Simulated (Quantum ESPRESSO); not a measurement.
# CoMo (P-6m2) in Quantum ESPRESSO: settings compared, part 2 of 2

Quantum ESPRESSO 7.5. Earlier steps stand in the parts before.

## (4) Relaxation of cell and atoms, PBEsol+D3(BJ), collinear spin, ferromagnetic start

run.py

```python
import numpy as np
from ase.calculators.espresso import Espresso, EspressoProfile
from ase.io import read

atoms = read('CoMo.xyz')
atoms.set_initial_magnetic_moments([1.0, 2.0])

input_data = {
    'control': {'calculation': 'scf', 'prefix': 'pwscf', 'outdir': './tmp', 'tprnfor': True, 'tstress': True, 'disk_io': 'low'},
    'system': {'ecutwfc': 56.0, 'ecutrho': 448.0, 'nbnd': 26, 'occupations': 'smearing', 'smearing': 'fd', 'degauss': 0.00367493, 'nspin': 2, 'vdw_corr': 'grimme-d3', 'dftd3_version': 4},
    'electrons': {'conv_thr': 4e-10, 'electron_maxstep': 120, 'mixing_beta': 0.3},
}
pseudopotentials = {'Mo': 'mo_pbesol_v1.uspp.F.UPF', 'Co': 'co_pbesol_v1.2.uspp.F.UPF'}
profile = EspressoProfile(command='mpirun -n 2 pw.x -nk 2', pseudo_dir='pseudo')
dft = Espresso(profile=profile, input_data=input_data, pseudopotentials=pseudopotentials, kpts=(8, 8, 5), koffset=(0, 0, 0))
atoms.calc = dft

from ase.optimize import FIRE
from ase.filters import FrechetCellFilter
done = FIRE(FrechetCellFilter(atoms), trajectory='opt.traj').run(fmax=0.02, steps=30)
print('converged', done)
print('cell (A)', np.round(atoms.cell.cellpar(), 5))
print(f'energy {atoms.get_potential_energy():.8f} eV')
print('forces (eV/A)')
print(np.round(atoms.get_forces(), 6))
print('stress (eV/A^3, Voigt)')
print(np.round(atoms.get_stress(), 8))
print(f'Fermi level {dft.get_fermi_level():.4f} eV')
```

CoMo.xyz

```xyz
2
Lattice="2.6949279053 0.0000000000 0.0000000000 -1.3474639526 2.3338760273 0.0000000000 0.0000000000 0.0000000000 4.1836180000" Properties=species:S:1:pos:R:3 pbc="T T T"
Mo    -0.0000000001      1.5559173516      0.0000000000
Co     1.3474639528      0.7779586757      2.0918090000
```

The run is started by

```bash
> OMP_NUM_THREADS=1 python run.py
```

It converged, with:

| Quantity | Value |
| --- | --- |
| Free energy | -5954.6444 eV |
| Relaxed volume | 12.51 Å³/atom |
| Relaxed cell | a = 2.645 Å, b = 2.645 Å, c = 4.130 Å, α = 90.00°, β = 90.00°, γ = 120.00° |
| Space group after relaxing (to 0.05 Å) | P-6m2 (No. 187) |
| Energy gained by relaxing | 27.3 meV/atom |
| Ionic steps | 13 |
| Pressure after relaxing | -0.1 GPa |
| Band gap on the k mesh | none (metal or under the smearing width) |
| Net moment | 0.37 μB per cell |
| Absolute moment | 0.54 μB per cell |
| Site moments | Mo -0.05; Co +0.45 μB |
| Valence electrons inside the program's atomic spheres | Mo 11.41; Co 15.88 |

Stress tensor (GPa, compression positive):
```
-0.25  0.00  0.00
 0.00 -0.25  0.00
 0.00  0.00  0.17
```

The path:
```csv
step,energy change (eV),largest force (eV/Å),pressure (GPa),volume (Å³)
1,0.0000,0.0000,-12.76,26.31
2,-0.0281,0.0000,-9.13,25.90
3,-0.0529,0.0000,-2.34,25.22
4,-0.0444,0.0000,6.15,24.49
5,-0.0460,0.0000,5.61,24.53
6,-0.0487,0.0000,4.59,24.61
7,-0.0516,0.0000,3.20,24.73
8,-0.0538,0.0000,1.58,24.87
9,-0.0546,0.0000,-0.14,25.02
10,-0.0546,0.0000,-0.13,25.02
11,-0.0546,0.0000,-0.13,25.02
12,-0.0546,0.0000,-0.12,25.02
13,-0.0546,0.0000,-0.11,25.02
```

Final structure:
```xyz
2
Lattice="2.6448 0.0000 0.0000 -1.3224 2.2904 0.0000 0.0000 0.0000 4.1298" Properties=species:S:1:pos:R:3 pbc="T T T"
Mo    0.0000    1.5270    0.0000
Co    1.3224    0.7635    2.0649
```

Levels at points of the mesh, in eV from the Fermi level:
Spin up:
```tsv
k point	band 14	band 15	band 16	band 17	band 18	band 19
(0.00, 0.00, 0.00)	-1.21	-1.21	-0.56	-0.56	1.44	3.08
(0.00, -0.50, 0.00)	-1.39	-0.96	-0.22	2.81	2.90	5.34
```
Spin down:
| k point | band 12 | band 13 | band 14 | band 15 | band 16 | band 17 | band 18 | band 19 |
| --- | --- | --- | --- | --- | --- | --- | --- | --- |
| (0.00, 0.00, 0.00) | -1.32 | -1.23 | -0.83 | -0.83 | -0.53 | -0.53 | 1.42 | 3.08 |
| (0.00, -0.50, 0.00) | -1.82 | -1.54 | -1.15 | -0.70 | 0.42 | 2.91 | 3.18 | 5.31 |

Caveat: the k mesh is coarse; pairwise dispersion overbinds metals, which lowers pressure and volume.

## (5) Relaxation of cell and atoms, PBEsol+rVV10, collinear spin, ferromagnetic start

run.py: that of step 4 with these lines changed.

```diff
@@ -9,3 +9,3 @@
     'control': {'calculation': 'scf', 'prefix': 'pwscf', 'outdir': './tmp', 'tprnfor': True, 'tstress': True, 'disk_io': 'low'},
-    'system': {'ecutwfc': 56.0, 'ecutrho': 448.0, 'nbnd': 26, 'occupations': 'smearing', 'smearing': 'fd', 'degauss': 0.00367493, 'nspin': 2, 'vdw_corr': 'grimme-d3', 'dftd3_version': 4},
+    'system': {'ecutwfc': 56.0, 'ecutrho': 448.0, 'nbnd': 26, 'input_dft': 'sla+pw+psx+psc+vv10', 'occupations': 'smearing', 'smearing': 'fd', 'degauss': 0.00367493, 'nspin': 2},
     'electrons': {'conv_thr': 4e-10, 'electron_maxstep': 120, 'mixing_beta': 0.3},
@@ -17,5 +17,5 @@
 
-from ase.optimize import FIRE
+from ase.optimize import BFGS
 from ase.filters import FrechetCellFilter
-done = FIRE(FrechetCellFilter(atoms), trajectory='opt.traj').run(fmax=0.02, steps=30)
+done = BFGS(FrechetCellFilter(atoms), trajectory='opt.traj').run(fmax=0.02, steps=30)
 print('converged', done)
```

CoMo.xyz is that of step 4.

The run is started by

```bash
> OMP_NUM_THREADS=1 python run.py
```

Results (log left out):

| Quantity | Value |
| --- | --- |
| Free energy | -5951.7430 eV |
| Relaxed volume | 12.54 Å³/atom |
| Relaxed cell | a = 2.646 Å, b = 2.646 Å, c = 4.136 Å, α = 90.00°, β = 90.00°, γ = 120.00° |
| Space group after relaxing (to 0.05 Å) | P-6m2 (No. 187) |
| Energy gained by relaxing | 25.3 meV/atom |
| Ionic steps | 6 |
| Pressure after relaxing | -0.1 GPa |
| Band gap on the k mesh | none (metal or under the smearing width) |
| Net moment | 0.38 μB per cell |
| Absolute moment | 0.55 μB per cell |
| Site moments | Mo -0.05; Co +0.46 μB |
| Valence electrons inside the program's atomic spheres | Mo 11.41; Co 15.88 |

Stress tensor (GPa, compression positive):
```
-0.15  0.00  0.00
 0.00 -0.15  0.00
 0.00  0.00 -0.03
```

The path:
| step | energy change (eV) | largest force (eV/Å) | pressure (GPa) | volume (Å³) |
| --- | --- | --- | --- | --- |
| 1 | 0.0000 | 0.0000 | -12.32 | 26.31 |
| 2 | -0.0346 | 0.0000 | -7.19 | 25.75 |
| 3 | -0.0504 | 0.0000 | 0.49 | 25.01 |
| 4 | -0.0505 | 0.0000 | 0.02 | 25.06 |
| 5 | -0.0506 | 0.0000 | -0.11 | 25.07 |
| 6 | -0.0507 | 0.0000 | -0.11 | 25.07 |

Final structure:
```
CELL_PARAMETERS angstrom
2.64569 0.00000 0.00000
-1.32284 2.29123 0.00000
0.00000 0.00000 4.13605
ATOMIC_POSITIONS crystal
Mo 0.33333 0.66667 0.00000
Co 0.66667 0.33333 0.50000
```

Levels at points of the mesh, in eV from the Fermi level:
Spin up:
| k point | band 14 | band 15 | band 16 | band 17 | band 18 | band 19 |
| --- | --- | --- | --- | --- | --- | --- |
| (0.00, 0.00, 0.00) | -1.21 | -1.21 | -0.55 | -0.55 | 1.38 | 3.09 |
| (0.00, -0.50, 0.00) | -1.40 | -0.97 | -0.22 | 2.81 | 2.88 | 5.36 |
Spin down:
```tsv
k point	band 13	band 14	band 15	band 16	band 17	band 18
(0.00, 0.00, 0.00)	-1.23	-0.82	-0.82	-0.52	-0.52	1.36
(0.00, -0.50, 0.00)	-1.55	-1.15	-0.70	0.42	2.92	3.16
```


## (6) Relaxation of cell and atoms, PBEsol+D4, collinear spin, ferromagnetic start

run.py: that of step 5 with these lines changed.

```diff
@@ -9,3 +9,3 @@
     'control': {'calculation': 'scf', 'prefix': 'pwscf', 'outdir': './tmp', 'tprnfor': True, 'tstress': True, 'disk_io': 'low'},
-    'system': {'ecutwfc': 56.0, 'ecutrho': 448.0, 'nbnd': 26, 'input_dft': 'sla+pw+psx+psc+vv10', 'occupations': 'smearing', 'smearing': 'fd', 'degauss': 0.00367493, 'nspin': 2},
+    'system': {'ecutwfc': 56.0, 'ecutrho': 448.0, 'nbnd': 26, 'occupations': 'smearing', 'smearing': 'fd', 'degauss': 0.00367493, 'nspin': 2},
     'electrons': {'conv_thr': 4e-10, 'electron_maxstep': 120, 'mixing_beta': 0.3},
@@ -15,3 +15,6 @@
 dft = Espresso(profile=profile, input_data=input_data, pseudopotentials=pseudopotentials, kpts=(8, 8, 5), koffset=(0, 0, 0))
-atoms.calc = dft
+from ase.calculators.mixing import SumCalculator
+from dftd4.ase import DFTD4
+d4 = DFTD4(method='pbesol')
+atoms.calc = SumCalculator([dft, d4])
 
@@ -28 +31,3 @@
 print(f'Fermi level {dft.get_fermi_level():.4f} eV')
+print(f'D4 part {d4.get_potential_energy(atoms):.8f} eV')
+atoms.write('final.traj')
```

CoMo.xyz is that of step 5.

Potentials or basis: GBRV 1.5 PBEsol.

The run is started by

```bash
> OMP_NUM_THREADS=1 python run.py
```

Hardware: 2 MPI ranks of Arm Neoverse N1, shared host.

Results (log left out):

```yaml
Free_energy: -5954.2752 eV
Relaxed_volume: 12.60 Å³/atom
Relaxed_cell: a = 2.650 Å, b = 2.650 Å, c = 4.144 Å, α = 90.00°, β = 90.00°, γ = 120.00°
Space_group_after_relaxing_to_0.05_Å: P-6m2 (No. 187)
Energy_gained_by_relaxing: 20.5 meV/atom
Ionic_steps: 6
Pressure_after_relaxing: -0.1 GPa
Band_gap_on_the_k_mesh: none (metal or under the smearing width)
Net_moment: 0.38 μB per cell
Absolute_moment: 0.56 μB per cell
Site_moments: Mo -0.05; Co +0.47 μB
Valence_electrons_inside_the_program's_atomic_spheres: Mo 11.42; Co 15.89
Dispersion_energy_per_atom: -0.310 eV
```

Stress tensor (GPa, compression positive):
```
-0.18  0.00  0.00
 0.00 -0.18  0.00
 0.00  0.00 -0.03
```

The path:
```tsv
step	energy change (eV)	largest force (eV/Å)	pressure (GPa)	volume (Å³)
1	0.0000	0.0000	-11.02	26.31
2	-0.0277	0.0000	-6.45	25.81
3	-0.0408	0.0000	0.41	25.14
4	-0.0409	0.0000	0.03	25.17
5	-0.0410	0.0000	-0.15	25.19
6	-0.0411	0.0000	-0.13	25.19
```

Final structure:
```
Mo Co
1.0
     2.64955    0.00000    0.00000
    -1.32478    2.29458    0.00000
     0.00000    0.00000    4.14372
Mo Co
1 1
Direct
  0.33333 0.66667 0.00000
  0.66667 0.33333 0.50000
```

Levels at points of the mesh, in eV from the Fermi level:
Spin up:
| k point | band 14 | band 15 | band 16 | band 17 | band 18 | band 19 |
| --- | --- | --- | --- | --- | --- | --- |
| (0.00, 0.00, 0.00) | -1.20 | -1.20 | -0.55 | -0.55 | 1.40 | 3.05 |
| (0.00, -0.50, 0.00) | -1.39 | -0.97 | -0.23 | 2.78 | 2.87 | 5.30 |
Spin down:
| k point | band 12 | band 13 | band 14 | band 15 | band 16 | band 17 | band 18 | band 19 |
| --- | --- | --- | --- | --- | --- | --- | --- | --- |
| (0.00, 0.00, 0.00) | -1.30 | -1.22 | -0.81 | -0.81 | -0.52 | -0.52 | 1.38 | 3.05 |
| (0.00, -0.50, 0.00) | -1.79 | -1.52 | -1.14 | -0.69 | 0.42 | 2.88 | 3.15 | 5.27 |

Caveat: the k mesh is coarse; pairwise dispersion overbinds metals, which lowers pressure and volume.

## (7) Overview

```tsv
level	ASE optimiser	rVV10 parameter b	dispersion computed by	gap on the mesh (eV)	pressure (GPa)	moment (μB)	relaxed volume (Å³/atom)
PBEsol	BFGS	-	-	none	-0.2	0.39	12.76
PBEsol+D3	LBFGS	-	-	none	-0.1	0.40	12.48
PBEsol+D3(BJ)	FIRE	-	-	none	-0.1	0.37	12.51
PBEsol+rVV10	BFGS	6.3	-	none	-0.1	0.38	12.54
PBEsol+D4	BFGS	-	dftd4 4.3.1 through ASE	none	-0.1	0.38	12.60
```

Alike in all rows: task relaxation of cell and atoms; potentials or basis GBRV 1.5 PBEsol; spin collinear, ferromagnetic start; cell relaxed; k mesh 8 × 8 × 5; cutoff (eV) 762; smearing fermi-dirac 0.05 eV.

Caveats: pairwise dispersion overbinds metals, which lowers pressure and volume (some runs); rVV10's parameter b was fitted to another functional (some runs).

Absolute energies hang on the potentials; compare differences alone.
